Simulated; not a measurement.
## ScAgSe2: the effect of exact exchange

Crystal: ScAgSe2.

```xyz
4
Lattice="3.9056 0.0000 0.0000 -1.9528 3.3823 0.0000 0.0000 0.0000 6.6104" Properties=species:S:1:pos:R:3 pbc="T T T"
Ag    0.0000    0.0000    3.3052
Se    1.9528    1.1274    5.0760
Se    0.0000    2.2549    1.5344
Sc    0.0000    0.0000    0.0000
```

The cell comes from a database or a generator and needn't be the stable form of this composition.

Alike in all runs:

* Program: an electronic-structure code
* Task: single point
* Functional: HSE06 form with a typed share of exact exchange
* Potentials or basis: built-in PAW
* Cutoff: 420 eV (not typed: the program's choice for these potentials)
* k mesh: 4 × 4 × 2
* Occupations: fermi-dirac, width 0.05 eV
* Spin: no spin polarisation

Question: One run gave: gap on the mesh 2.61 eV; pressure -0.3 GPa; largest force 0.30 eV/Å. Which exact exchange did it use?
A. 0.1
B. 0.5
C. 0.3
D. 0.4
E. 0.15

Answer: B.

```tsv
exact exchange	gap on the mesh (eV)	pressure (GPa)	largest force (eV/Å)
0.05	0.79	0.8	0.02
0.1	0.97	0.6	0.06
0.15	1.16	0.5	0.09
0.2	1.35	0.4	0.13
0.25	1.55	0.2	0.16
0.3	1.75	0.1	0.19
0.4	2.17	-0.1	0.24
0.5	2.61	-0.3	0.30
```

Caveats: all runs use coarse meshes; the PAW data sets come from PBE, with cores solved anew for the run's functional, which leaves a small shift of forces and pressure; the thresholds are loose for stress.

A k mesh can miss the band edges.

Time and hardware: 8 timed runs behind this (inputs of 4 atoms) needed 14 to 36 s of wall time each (median 25 s), on 2 threads of Arm Neoverse N1 or Intel Xeon 6975P-C (Granite Rapids). Launch command: `dft run input.yaml --threads 2 --pin off --max-ram 5632MiB --backend cpu --events-out ev --progress --plain --runs-dir out`. The hosts were shared, and the program was a development build.
